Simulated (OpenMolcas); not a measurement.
# Pd⁴⁺ among point charges: CASSCF and CASPT2 levels and susceptibility, part 2 of 2

How does a field of 6 point charges split the states of Pd⁴⁺, and what χT follows?

OpenMolcas 26.06; ANO-RCC-VDZP, DKH2, active space 6 electrons in 5 orbitals (4d), orbitals: per spin and parity. Surroundings: 6 point charges of -1.7 e arranged as an octahedron (Oh), 1.97 Å from the ion.

## Step 7: CASPT2: IPEA 0.25, imaginary shift 0.1 (closed shells correlated: 4s 4p)

File a.inp:

```
>>> COPY JOB001 $Project.JobIph
&CASPT2
Multistate=5 1 2 3 4 5
NoMult
Frozen=8 6
IPEA=0.25
Imaginary=0.1
MaxIter=60
WThr=0.0 0.3 0.05
PrWF=0.5
NoMix
>>> COPY JOB002 $Project.JobIph
&CASPT2
Multistate=45 1 2 3 4 5 6 7 8 9 10 11 12 13 14 15 16 17 18 19 20 21 22
23 24 25 26 27 28 29 30 31 32 33 34 35 36 37 38 39 40 41 42 43 44 45
NoMult
Frozen=8 6
IPEA=0.25
Imaginary=0.1
MaxIter=60
WThr=0.0 0.3 0.05
PrWF=0.5
NoMix
>>> COPY JOB003 $Project.JobIph
&CASPT2
Multistate=50 1 2 3 4 5 6 7 8 9 10 11 12 13 14 15 16 17 18 19 20 21 22
23 24 25 26 27 28 29 30 31 32 33 34 35 36 37 38 39 40 41 42 43 44 45 46
47 48 49 50
NoMult
Frozen=8 6
IPEA=0.25
Imaginary=0.1
MaxIter=60
WThr=0.0 0.3 0.05
PrWF=0.5
NoMix
```

The run is started by

```
OMP_NUM_THREADS=1 MOLCAS_MEM=1689 MOLCAS_PROJECT=a pymolcas a.inp > a.log
```

Log:

```text
Orbital specifications:
      -----------------------

      Symmetry species                           1   2
                                                ag  au
      Frozen orbitals                            8   6
      Inactive orbitals                          1   3
      Active orbitals                            5   0
      Secondary orbitals                         7  13
      Deleted orbitals                           0   0
      Number of basis functions                 21  22
Type of calculation                        SS-CASPT2
      Fock operator                              state-specific
      IPEA shift                                 0.25
      Real shift                                 0.00
      Imaginary shift                            0.10
      The input orbitals will be transformed to quasi-canonical
Reference energy:       -5049.1388451141
      E2 (Non-variational):      -0.2516753560
      Shift correction:          -0.0000998654
      E2 (Variational):          -0.2517752214
      Total energy:           -5049.3906203355
      Residual norm:              0.0000003906
      Reference weight:           0.95435
      Contributions to the CASPT2 correlation energy
      Active & Virtual Only:         -0.0799007206
      One Inactive Excited:          -0.1184247904
      Two Inactive Excited:          -0.0533498450
Reference energy:       -5049.1388451141
      E2 (Non-variational):      -0.2516736744
      Shift correction:          -0.0000998212
      E2 (Variational):          -0.2517734956
      Total energy:           -5049.3906186097
      Residual norm:              0.0000003828
      Reference weight:           0.95435
      Contributions to the CASPT2 correlation energy
      Active & Virtual Only:         -0.0798994441
      One Inactive Excited:          -0.1184243890
      Two Inactive Excited:          -0.0533498413
::    CASPT2 Root  1     Total energy:  -5049.39062034
::    CASPT2 Root  2     Total energy:  -5049.39061861
::    CASPT2 Root  3     Total energy:  -5049.39062027
::    CASPT2 Root  4     Total energy:  -5049.36237361
::    CASPT2 Root  5     Total energy:  -5049.36236710
Orbital specifications:
      -----------------------

      Symmetry species                           1   2
                                                ag  au
      Frozen orbitals                            8   6
      Inactive orbitals                          1   3
      Active orbitals                            5   0
      Secondary orbitals                         7  13
      Deleted orbitals                           0   0
      Number of basis functions                 21  22
Type of calculation                        SS-CASPT2
      Fock operator                              state-specific
      IPEA shift                                 0.25
      Real shift                                 0.00
      Imaginary shift                            0.10
      The input orbitals will be transformed to quasi-canonical
Reference energy:       -5049.0572392480
      E2 (Non-variational):      -0.2555546538
      Shift correction:          -0.0000971214
      E2 (Variational):          -0.2556517752
      Total energy:           -5049.3128910231
      Residual norm:              0.0000005543
      Reference weight:           0.95432
      Contributions to the CASPT2 correlation energy
      Active & Virtual Only:         -0.0794856486
      One Inactive Excited:          -0.1221938824
      Two Inactive Excited:          -0.0538751228
Reference energy:       -5049.0572392480
      E2 (Non-variational):      -0.2552197213
      Shift correction:          -0.0000966235
      E2 (Variational):          -0.2553163448
      Total energy:           -5049.3125555927
      Residual norm:              0.0000005436
      Reference weight:           0.95445
      Contributions to the CASPT2 correlation energy
      Active & Virtual Only:         -0.0793640128
      One Inactive Excited:          -0.1220269756
      Two Inactive Excited:          -0.0538287329
::    CASPT2 Root  1     Total energy:  -5049.31289102
::    CASPT2 Root  2     Total energy:  -5049.31255559
::    CASPT2 Root  3     Total energy:  -5049.31260447
::    CASPT2 Root  4     Total energy:  -5049.30220225
::    CASPT2 Root  5     Total energy:  -5049.30226614
::    CASPT2 Root  6     Total energy:  -5049.30237914
::    CASPT2 Root  7     Total energy:  -5049.29402990
::    CASPT2 Root  8     Total energy:  -5049.29391861
::    CASPT2 Root  9     Total energy:  -5049.29402501
::    CASPT2 Root 10     Total energy:  -5049.28435440
::    CASPT2 Root 11     Total energy:  -5049.28434830
::    CASPT2 Root 12     Total energy:  -5049.28522378
::    CASPT2 Root 13     Total energy:  -5049.28522090
::    CASPT2 Root 14     Total energy:  -5049.28522097
::    CASPT2 Root 15     Total energy:  -5049.28671017
::    CASPT2 Root 16     Total energy:  -5049.28672683
::    CASPT2 Root 17     Total energy:  -5049.28576981
::    CASPT2 Root 18     Total energy:  -5049.27135182
::    CASPT2 Root 19     Total energy:  -5049.27135704
::    CASPT2 Root 20     Total energy:  -5049.27134626
::    CASPT2 Root 21     Total energy:  -5049.27143991
::    CASPT2 Root 22     Total energy:  -5049.26560572
::    CASPT2 Root 23     Total energy:  -5049.26560744
::    CASPT2 Root 24     Total energy:  -5049.26551194
::    CASPT2 Root 25     Total energy:  -5049.26146644
::    CASPT2 Root 26     Total energy:  -5049.26156149
::    CASPT2 Root 27     Total energy:  -5049.25242265
::    CASPT2 Root 28     Total energy:  -5049.24249668
::    CASPT2 Root 29     Total energy:  -5049.24250636
::    CASPT2 Root 30     Total energy:  -5049.24253011
Orbital specifications:
      -----------------------

      Symmetry species                           1   2
                                                ag  au
      Frozen orbitals                            8   6
      Inactive orbitals                          1   3
      Active orbitals                            5   0
      Secondary orbitals                         7  13
      Deleted orbitals                           0   0
      Number of basis functions                 21  22
Type of calculation                        SS-CASPT2
      Fock operator                              state-specific
      IPEA shift                                 0.25
      Real shift                                 0.00
      Imaginary shift                            0.10
      The input orbitals will be transformed to quasi-canonical
Reference energy:       -5049.0307892317
      E2 (Non-variational):      -0.2525858812
      Shift correction:          -0.0000916691
      E2 (Variational):          -0.2526775503
      Total energy:           -5049.2834667820
      Residual norm:              0.0000002729
      Reference weight:           0.95580
      Contributions to the CASPT2 correlation energy
      Active & Virtual Only:         -0.0781393666
      One Inactive Excited:          -0.1204403064
      Two Inactive Excited:          -0.0540062082
Reference energy:       -5049.0129478329
      E2 (Non-variational):      -0.2574360360
      Shift correction:          -0.0000999982
      E2 (Variational):          -0.2575360342
      Total energy:           -5049.2704838671
      Residual norm:              0.0000003998
      Reference weight:           0.95358
      Contributions to the CASPT2 correlation energy
      Active & Virtual Only:         -0.0778043822
      One Inactive Excited:          -0.1283419758
      Two Inactive Excited:          -0.0512896780
::    CASPT2 Root  1     Total energy:  -5049.28346678
::    CASPT2 Root  2     Total energy:  -5049.27048387
::    CASPT2 Root  3     Total energy:  -5049.26940619
::    CASPT2 Root  4     Total energy:  -5049.26967627
::    CASPT2 Root  5     Total energy:  -5049.25378436
::    CASPT2 Root  6     Total energy:  -5049.25378251
::    CASPT2 Root  7     Total energy:  -5049.25370393
::    CASPT2 Root  8     Total energy:  -5049.24586337
::    CASPT2 Root  9     Total energy:  -5049.24582374
::    CASPT2 Root 10     Total energy:  -5049.24389143
::    CASPT2 Root 11     Total energy:  -5049.23813460
::    CASPT2 Root 12     Total energy:  -5049.23816274
::    CASPT2 Root 13     Total energy:  -5049.23711660
::    CASPT2 Root 14     Total energy:  -5049.23322684
::    CASPT2 Root 15     Total energy:  -5049.23522236
::    CASPT2 Root 16     Total energy:  -5049.23550811
::    CASPT2 Root 17     Total energy:  -5049.23519327
::    CASPT2 Root 18     Total energy:  -5049.22083088
::    CASPT2 Root 19     Total energy:  -5049.22055710
::    CASPT2 Root 20     Total energy:  -5049.21901168
::    CASPT2 Root 21     Total energy:  -5049.21912613
::    CASPT2 Root 22     Total energy:  -5049.21901515
::    CASPT2 Root 23     Total energy:  -5049.22233600
::    CASPT2 Root 24     Total energy:  -5049.22219266
::    CASPT2 Root 25     Total energy:  -5049.22246427
::    CASPT2 Root 26     Total energy:  -5049.20465349
::    CASPT2 Root 27     Total energy:  -5049.19874440
::    CASPT2 Root 28     Total energy:  -5049.19871369
::    CASPT2 Root 29     Total energy:  -5049.18936607
::    CASPT2 Root 30     Total energy:  -5049.18159848
```

Time for this run: 5.3 s (1 thread, shared host).

SS-CASPT2: lowest energy less the reference's lowest, -0.2518 hartree; reference weights 0.944 to 0.956.

Spin-free states, with their symmetry labels:

| state | degeneracy | E (cm-1) | free-ion L (%) |
| --- | --- | --- | --- |
| 5T2 | 3 | 0 | D (100) |
| 5E | 2 | 6200 | D (100) |
| 3T1 | 3 | 17105 | H (62) |
| 3T2 | 3 | 19388 | H (75) |
| 3T1 | 3 | 21208 | H (67) |
| 3T1 | 3 | 22873 | P (57) |
| 3T2 | 3 | 23132 | G (74) |
| 3E | 2 | 23323 | H (77) |
| 1A1 | 1 | 23517 | I (48) |
| 3A2 | 1 | 26157 | F (100) |
| 3T2 | 3 | 26176 | F (73) |
| 1T1 | 3 | 26505 | I (67) |
| 3T1 | 3 | 27444 | H (43) |
| 3E | 2 | 28335 | G (74) |
| 1T2 | 3 | 30038 | I (96) |
| 3A1 | 1 | 30331 | G (100) |
| 1E | 2 | 31775 | G (67) |
| 3T2 | 3 | 32094 | D (90) |
| 1A1 | 1 | 32203 | I (49) |
| 3T1 | 3 | 32506 | G (45) |
| 1T2 | 3 | 33539 | I (69) |
| 1T1 | 3 | 34087 | G (65) |
| 1A2 | 1 | 34544 | I (97) |
| 3E | 2 | 35441 | D (94) |

With spin-orbit coupling:

```json
{"E (cm-1)": "0", "Degeneracy": "3", "Label": "T2", "2S+1": "5"}
{"E (cm-1)": "570", "Degeneracy": "2", "Label": "E", "2S+1": "5"}
{"E (cm-1)": "760", "Degeneracy": "3", "Label": "T1", "2S+1": "5"}
{"E (cm-1)": "1340", "Degeneracy": "1", "Label": "A1", "2S+1": "5"}
{"E (cm-1)": "2120", "Degeneracy": "3", "Label": "T1", "2S+1": "5"}
{"E (cm-1)": "2380", "Degeneracy": "3", "Label": "T2", "2S+1": "5"}
{"E (cm-1)": "7850", "Degeneracy": "1", "Label": "A2", "2S+1": "5"}
{"E (cm-1)": "7900", "Degeneracy": "3", "Label": "T2", "2S+1": "5"}
{"E (cm-1)": "7950", "Degeneracy": "2", "Label": "E", "2S+1": "5"}
{"E (cm-1)": "8150", "Degeneracy": "3", "Label": "T1", "2S+1": "5"}
{"E (cm-1)": "8290", "Degeneracy": "1", "Label": "A1", "2S+1": "5"}
{"E (cm-1)": "17140", "Degeneracy": "1", "Label": "A1", "2S+1": "3"}
{"E (cm-1)": "17440", "Degeneracy": "2", "Label": "E", "2S+1": "3"}
{"E (cm-1)": "17840", "Degeneracy": "3", "Label": "T2", "2S+1": "3"}
{"E (cm-1)": "18870", "Degeneracy": "3", "Label": "T1", "2S+1": "3"}
{"E (cm-1)": "19990", "Degeneracy": "3", "Label": "T1", "2S+1": "3"}
{"E (cm-1)": "20560", "Degeneracy": "1", "Label": "A2", "2S+1": "3"}
{"E (cm-1)": "20710", "Degeneracy": "3", "Label": "T2", "2S+1": "3"}
{"E (cm-1)": "20750", "Degeneracy": "2", "Label": "E", "2S+1": "3"}
{"E (cm-1)": "21620", "Degeneracy": "2", "Label": "E", "2S+1": "3"}
{"E (cm-1)": "22240", "Degeneracy": "3", "Label": "T1", "2S+1": "3"}
{"E (cm-1)": "22350", "Degeneracy": "3", "Label": "T2", "2S+1": "3"}
{"E (cm-1)": "23150", "Degeneracy": "1", "Label": "A1", "2S+1": "3"}
{"E (cm-1)": "23270", "Degeneracy": "3", "Label": "T1", "2S+1": "3"}
```

Powder χT (cm³ K/mol): 3.41 at 2 K, 3.42 at 5 K, 3.44 at 10 K, 3.48 at 20 K, 3.59 at 50 K, 3.78 at 100 K, 3.97 at 150 K, 4.14 at 200 K, 4.28 at 250 K, 4.39 at 300 K.

## Step 8: The methods side by side

A. CASSCF
B. SS-CASPT2, IPEA 0.25, imaginary shift 0.1 (closed shells correlated: 4s 4p)

| method | ground state | first state of that spin (cm-1) | first gap with spin-orbit (cm-1) | χT at 300 K |
| --- | --- | --- | --- | --- |
| A | 5T2 | 5E 5891 | 561.7 | 4.43 |
| B | 5T2 | 5E 6200 | 571.8 | 4.39 |

## Step 9: What came out

What follows sums up all 2 parts.

```
                                            quantity                                                                        value
                                              method  SS-CASPT2, IPEA 0.25, imaginary shift 0.1 (closed shells correlated: 4s 4p)
                              spin-free ground state                                              5T2, 3-fold in its orbital part
first state of the same spin within the active space                                                              5E at 6200 cm⁻¹
                                        lowest level                                                                    3-fold T2
                                          next level                                                                   571.8 cm⁻¹
                                         χT at 300 K                                                               4.39 cm³ K/mol
                           effective moment at 300 K                                                                      5.93 μB
```

Cost by method:

| method | time of its own steps | time with the reference |
| --- | --- | --- |
| A. CASSCF | 22 s | 22 s |
| B. SS-CASPT2, IPEA 0.25, imaginary shift 0.1, +4s 4p | 5.3 s | 27 s |

Times are of one thread on a shared host.

What this shows: The spin-free ground state (5T2) comes to 100 % from free-ion D terms and keeps the highest spin of the shell. χT at 300 K is 4.39, against 3.01 cm³ K/mol for the spin alone, so orbital moment adds to it. An active space of the d shell alone favours high spin; real ions in strong fields can be low spin. CASPT2 does not keep the components of a term degenerate, and the means are used. The field of point charges can differ much from that of real complexes. With metal d orbitals alone active, the gaps between spin states are rough; where two lie within a few thousand cm-1, their order is open. Point charges carry no covalency, so the field is a model and not that of real ligands.

Of two timed runs behind this, the shorter took 5.3 s of wall time and the longer 22 s, on one thread (processor not recorded).
